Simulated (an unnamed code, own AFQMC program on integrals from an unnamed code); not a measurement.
# Ga2SiH (doublet): quantum Monte Carlo beside coupled cluster, cc-pVDZ

Aim: compute Ga2SiH (doublet) with auxiliary-field quantum Monte Carlo on the same integrals as coupled cluster, and set the energies side by side.

Computed with the unnamed code, Gaussian basis, and an in-house AFQMC program on its integrals; all values are calculated. Level: cc-pVDZ, frozen cores.

Plan: PBE (unrestricted); r2SCAN (unrestricted); PBE0 (unrestricted); B3LYP (unrestricted); wB97M-V (unrestricted); B2PLYP (unrestricted); CCSD(T) on UHF; CCSDT(Q) on UHF; CCSD(T) on UHF; Phaseless AFQMC, CISD trial on UHF; Free-projection AFQMC, CISD trial on UHF.

3 further runs of the same task are left out: 3 that didn't finish.

### 1 The system

The geometry is a PBE0/def2-TZVP stationary point (not a proven minimum). No spin-orbit coupling is included. The filled d shell of Ga may be among the frozen orbitals whatever the setting's name suggests; the logs give the count.

4 atoms, charge 0, spin multiplicity 2.

Atoms are counted from 1 here; the program's logs count them from 0.

Bond lengths: Ga1–Si2 2.533 Å, Si2–Ga3 2.533 Å, Si2–H4 1.526 Å. Angles: Ga1–Si2–Ga3 167.3°, Ga1–Si2–H4 96.3°, Ga3–Si2–H4 96.4°.

### 2 PBE (unrestricted)

in.yaml reads:

```yaml
crystal:
  periodic: [false, false, false]
  atoms:
    - {symbol: Ga, position_ang: [-0.000002, -0.521534, 2.517171]}
    - {symbol: Si, position_ang: [-0.000013, -0.241379, -0.000032]}
    - {symbol: Ga, position_ang: [-0.000002, -0.521533, -2.517195]}
    - {symbol: H, position_ang: [0.000016, 1.284446, 0.000056]}
basis:
  gaussian: {orbitals: cc-pVDZ}
magnetization: {spin_polarized: true, initial_magnetization: 1}
hamiltonian: {xc: {name: PBE}}
output: {orbitals: {seedname: orbitals}}
```

The run is started by

```bash
$ dft run in.yaml --threads 1 --pin off --events-out ev --progress --plain --max-ram 1843MiB
```

What it wrote:

```text
Functional definition: PBE
  name "PBE"
  cite "Perdew, Burke & Ernzerhof, Phys. Rev. Lett. 77, 3865 (1996) doi:10.1103/PhysRevLett.77.3865"
  parent pbe
  parameter kappa = 0.804
  parameter beta = 0.06672455060314922
  exchange = pbe_x(kappa = kappa, mu = beta*pi^2/3)
  correlation = pbe_c(beta = beta)
876 factors; integrals over basis functions are off by at most 1.3e-3 eV
mean field evaluation 1: about -112622.4430 eV, gradient 2.1e1 eV
mean field evaluation 2: about -112596.1527 eV, gradient 4.9e1 eV
mean field evaluation 4: about -112626.8262 eV, gradient 3.1e0 eV
mean field evaluation 8: about -112626.9367 eV, gradient 9.8e-2 eV
mean field evaluation 16: about -112626.9368 eV, gradient 1.3e-4 eV
mean field evaluation 32: about -112624.2679 eV, gradient 6.8e0 eV
mean field evaluation 64: about -112626.9334 eV, gradient 3.2e-1 eV
mean field -112626.93680184 eV, -4138.9635861880 hartree, gradient 5.9e-6 eV, S^2 0.754155; 8 other end points of the search recorded, 0 dependent functions left out
reference -112626.93683842 eV, -4138.9635875321 hartree; 39, 38 occupied and 38, 39 virtual orbitals, 876 factors
Total energy: -112626.93683842 eV, -4138.9635875321 hartree
```

Run time: 12 s. Hardware: 1 thread of Intel Xeon Platinum 8375C at 2.90GHz (Ice Lake), shared host.

From the report: ⟨S²⟩ of the determinant 0.754 (pure doublet: 0.75).

### 3 r2SCAN (unrestricted)

Edit in.yaml of step 2 so:

```diff
@@ -10,3 +10,2 @@
 magnetization: {spin_polarized: true, initial_magnetization: 1}
-hamiltonian: {xc: {name: PBE}}
-output: {orbitals: {seedname: orbitals}}
+hamiltonian: {xc: {name: r2SCAN}}
```

The command is unchanged.

What it wrote, shortened:

```text
Functional definition: r2SCAN
  name "r2SCAN"
  cite "Furness, Kaplan, Ning, Perdew & Sun, J. Phys. Chem. Lett. 11, 8208 (2020) doi:10.1021/acs.jpclett.0c02405"
  cite "Furness, Kaplan, Ning, Perdew & Sun, J. Phys. Chem. Lett. 11, 9248 (2020) doi:10.1021/acs.jpclett.0c03077"
  parent r2scan
[...]
876 factors; integrals over basis functions are off by at most 1.3e-3 eV
[...]
mean field -112645.00807074 eV, -4139.6276930707 hartree, gradient 7.8e-6 eV, S^2 0.758480; 8 other end points of the search recorded, 0 dependent functions left out
reference -112645.00808536 eV, -4139.6276936083 hartree; 39, 38 occupied and 38, 39 virtual orbitals, 876 factors
Total energy: -112645.00808536 eV, -4139.6276936083 hartree
```

Run time: 21 s. Hardware: 1 thread of Intel Xeon Platinum 8375C at 2.90GHz (Ice Lake), shared host.

From the report: ⟨S²⟩ of the determinant 0.758 (pure doublet: 0.75).

### 4 PBE0 (unrestricted)

Edit in.yaml of step 3 so:

```diff
@@ -10,2 +10,3 @@
 magnetization: {spin_polarized: true, initial_magnetization: 1}
-hamiltonian: {xc: {name: r2SCAN}}
+hamiltonian: {xc: {name: PBE0}}
+output: {orbitals: {seedname: orbitals}}
```

The command is unchanged.

What it wrote, shortened:

```text
Functional definition: PBE0
  name "PBE0"
  cite "Adamo & Barone, J. Chem. Phys. 110, 6158 (1999) doi:10.1063/1.478522"
  cite "Perdew, Burke & Ernzerhof, Phys. Rev. Lett. 77, 3865 (1996) doi:10.1103/PhysRevLett.77.3865"
  parent pbe
[...]
876 factors; integrals over basis functions are off by at most 1.3e-3 eV
[...]
mean field -112629.60560561 eV, -4139.0616629175 hartree, gradient 1.3e-5 eV, S^2 0.755768; 6 other end points of the search recorded, 0 dependent functions left out
reference -112629.60563295 eV, -4139.0616639223 hartree; 39, 38 occupied and 38, 39 virtual orbitals, 876 factors
Total energy: -112629.60563295 eV, -4139.0616639223 hartree
```

Wall time 10 s (1 thread of Intel Xeon Platinum 8375C at 2.90GHz (Ice Lake), shared host); peak memory 0.29 GiB.

From the report: ⟨S²⟩ of the determinant 0.756 (pure doublet: 0.75).

### 5 B3LYP (unrestricted)

Edit in.yaml of step 4 so:

```diff
@@ -10,3 +10,2 @@
 magnetization: {spin_polarized: true, initial_magnetization: 1}
-hamiltonian: {xc: {name: PBE0}}
-output: {orbitals: {seedname: orbitals}}
+hamiltonian: {xc: {name: B3LYP}}
```

Launched as before.

What it wrote, shortened:

```text
Functional definition: B3LYP
  name "B3LYP"
  cite "Stephens, Devlin, Chabalowski & Frisch, J. Phys. Chem. 98, 11623 (1994) doi:10.1021/j100096a001"
  cite "Becke, Phys. Rev. A 38, 3098 (1988) doi:10.1103/PhysRevA.38.3098"
  cite "Lee, Yang & Parr, Phys. Rev. B 37, 785 (1988) doi:10.1103/PhysRevB.37.785"
  cite "Vosko, Wilk & Nusair, Can. J. Phys. 58, 1200 (1980) doi:10.1139/p80-159"
[...]
876 factors; integrals over basis functions are off by at most 1.3e-3 eV
[...]
mean field -112650.07740129 eV, -4139.8139875326 hartree, gradient 1.6e-5 eV, S^2 0.753509; 7 other end points of the search recorded, 0 dependent functions left out
reference -112650.07763205 eV, -4139.8139960129 hartree; 39, 38 occupied and 38, 39 virtual orbitals, 876 factors
Total energy: -112650.07763205 eV, -4139.8139960129 hartree
```

It took 12 s on 1 thread of Intel Xeon Platinum 8375C at 2.90GHz (Ice Lake), shared host; peak memory 0.29 GiB.

From the report: ⟨S²⟩ of the determinant 0.754 (pure doublet: 0.75).

### 6 wB97M-V (unrestricted)

Edit in.yaml of step 5 so:

```diff
@@ -10,2 +10,3 @@
 magnetization: {spin_polarized: true, initial_magnetization: 1}
-hamiltonian: {xc: {name: B3LYP}}
+hamiltonian: {xc: {name: wB97M-V}}
+output: {orbitals: {seedname: orbitals}}
```

The command is unchanged.

What it wrote, shortened:

```text
Functional definition: wB97M-V
  name "wB97M-V"
  cite "Mardirossian & Head-Gordon, J. Chem. Phys. 144, 214110 (2016) doi:10.1063/1.4952647"
  cite "Becke, J. Chem. Phys. 107, 8554 (1997) doi:10.1063/1.475007"
  cite "Vydrov & Van Voorhis, J. Chem. Phys. 133, 244103 (2010) doi:10.1063/1.3521275"
  # Of w^i u^j: cxij and so on, Table III.
[...]
  gx(w, u) = 1 - cx + cx01*u + cx10*w
  gss(w, u) = css00 + css04*u^4 + css10*w + css20*w^2 + css43*w^4*u^3
  gos(w, u) = cos00 + cos10*w + (cos20 + cos21*u)*w^2 + (cos60 + cos61*u)*w^6
[...]
      + integral(e_c_pw_mod_opposite_spin*gos(b97_w_opposite, b97_u_opposite)) + vv10(b, c)
876 factors; integrals over basis functions are off by at most 1.3e-3 eV
247 factors; integrals over basis functions are off by at most 1.1e-5 eV
[...]
mean field -112640.38225613 eV, -4139.4576975196 hartree, gradient 2.4e-5 eV, S^2 0.752240; 7 other end points of the search recorded, 0 dependent functions left out
reference -112640.38229671 eV, -4139.4576990106 hartree; 39, 38 occupied and 38, 39 virtual orbitals, 876 factors
Total energy: -112640.38229671 eV, -4139.4576990106 hartree
```

It took 38 s on 1 thread of Intel Xeon Platinum 8375C at 2.90GHz (Ice Lake), shared host; peak memory 0.46 GiB.

From the report: ⟨S²⟩ of the determinant 0.752 (pure doublet: 0.75).

### 7 B2PLYP (unrestricted)

Edit in.yaml of step 6 so:

```diff
@@ -10,3 +10,3 @@
 magnetization: {spin_polarized: true, initial_magnetization: 1}
-hamiltonian: {xc: {name: wB97M-V}}
-output: {orbitals: {seedname: orbitals}}
+hamiltonian: {xc: {name: B2PLYP}}
+correlation: {electrons: outside_noble_gas}
```

The command is unchanged.

What it wrote, shortened:

```text
Functional definition: B2PLYP
  name "B2PLYP"
  cite "Grimme, J. Chem. Phys. 124, 034108 (2006) doi:10.1063/1.2148954"
  cite "Becke, Phys. Rev. A 38, 3098 (1988) doi:10.1103/PhysRevA.38.3098"
  cite "Lee, Yang & Parr, Phys. Rev. B 37, 785 (1988) doi:10.1103/PhysRevB.37.785"
[...]
876 factors; integrals over basis functions are off by at most 1.3e-3 eV
[...]
mean field -112618.88171817 eV, -4138.6675673229 hartree, gradient 2.2e-6 eV, S^2 0.757186; 7 other end points of the search recorded, 0 dependent functions left out
33 core orbitals not correlated: weight in the atoms' cores, before any rotation towards them, 0.999 or more for the frozen orbitals, at most 0.001 for the correlated occupied ones
reference -112618.88186468 eV, -4138.6675727070 hartree; 6, 5 occupied and 38, 39 virtual orbitals, 876 factors
second order -6.03420139 eV of doubles, -0.00000000 eV of singles
Total energy: -112620.51109905 eV, -4138.7274459659 hartree
```

Run time: 27 s. Hardware: 1 thread of Intel Xeon Platinum 8375C at 2.90GHz (Ice Lake), shared host; peak memory 0.4 GiB.

From the report: ⟨S²⟩ of the determinant 0.757 (pure doublet: 0.75).

### 8 CCSD(T) on UHF

Edit in.yaml of step 7 so:

```diff
@@ -10,3 +10,2 @@
 magnetization: {spin_polarized: true, initial_magnetization: 1}
-hamiltonian: {xc: {name: B2PLYP}}
-correlation: {electrons: outside_noble_gas}
+correlation: {method: ccsd_t, electrons: outside_noble_gas, hamiltonian_folder: ham}
```

The command is unchanged.

What it wrote, shortened:

```text
Functional definition: HF
  name "HF"
  cite "Fock, Z. Phys. 61, 126 (1930) doi:10.1007/BF01340294"
  parent pbe
[...]
876 factors; integrals over basis functions are off by at most 1.3e-3 eV
[...]
mean field -112543.76422078 eV, -4135.9070502106 hartree, gradient 3.3e-6 eV, S^2 0.803600; 27 other end points of the search recorded, 0 dependent functions left out
determinant -112543.76422078 eV, -4135.9070502106 hartree, with singles and doubles -112549.51651580 eV, -4136.1184431533 hartree
determinant -112542.94460752 eV, -4135.8769299788 hartree, with singles and doubles -112548.98250230 eV, -4136.0988185193 hartree
determinant -112542.38745678 eV, -4135.8564550666 hartree, with singles and doubles -112547.81924113 eV, -4136.0560694598 hartree
determinant -112541.95785015 eV, -4135.8406673142 hartree, with singles and doubles -112547.72492776 eV, -4136.0526035073 hartree
[...]
determinant -112540.62928205 eV, -4135.7918433371 hartree, with singles and doubles -112546.34249734 eV, -4136.0018001265 hartree
determinant -112540.51655322 eV, -4135.7877006288 hartree, with singles and doubles -112545.75467748 eV, -4135.9801981450 hartree
determinant -112543.76422078 eV, -4135.9070502106 hartree, with singles and doubles -112549.52036768 eV, -4136.1185847072 hartree
determinant -112542.94460752 eV, -4135.8769299788 hartree, with singles and doubles -112548.98249890 eV, -4136.0988183942 hartree
33 core orbitals not correlated: weight in the atoms' cores, before any rotation towards them, 0.999 or more for the frozen orbitals, at most 0.000 for the correlated occupied ones
reference -112543.76422078 eV, -4135.9070502106 hartree; 6, 5 occupied and 38, 39 virtual orbitals, 876 factors
second order -4.52079059 eV of doubles, -0.00000000 eV of singles
cycle   1  -5.75614951 eV  change   -2.6e-6 eV  update   2.4e-6
perturbative correction -0.22196031 eV, -0.0081568910 hartree
Total energy: -112549.74233061 eV, -4136.1267416945 hartree
```

Wall time 72 s (1 thread of Intel Xeon Platinum 8375C at 2.90GHz (Ice Lake), shared host); peak memory 0.27 GiB.

From the report: ⟨S²⟩ of the determinant 0.804 (pure doublet: 0.75); correlation -5.9781 eV; T1 0.034; largest double amplitude 0.06.

This run also writes the integrals to the folder ham.

(Continued in part 2 of 2.)
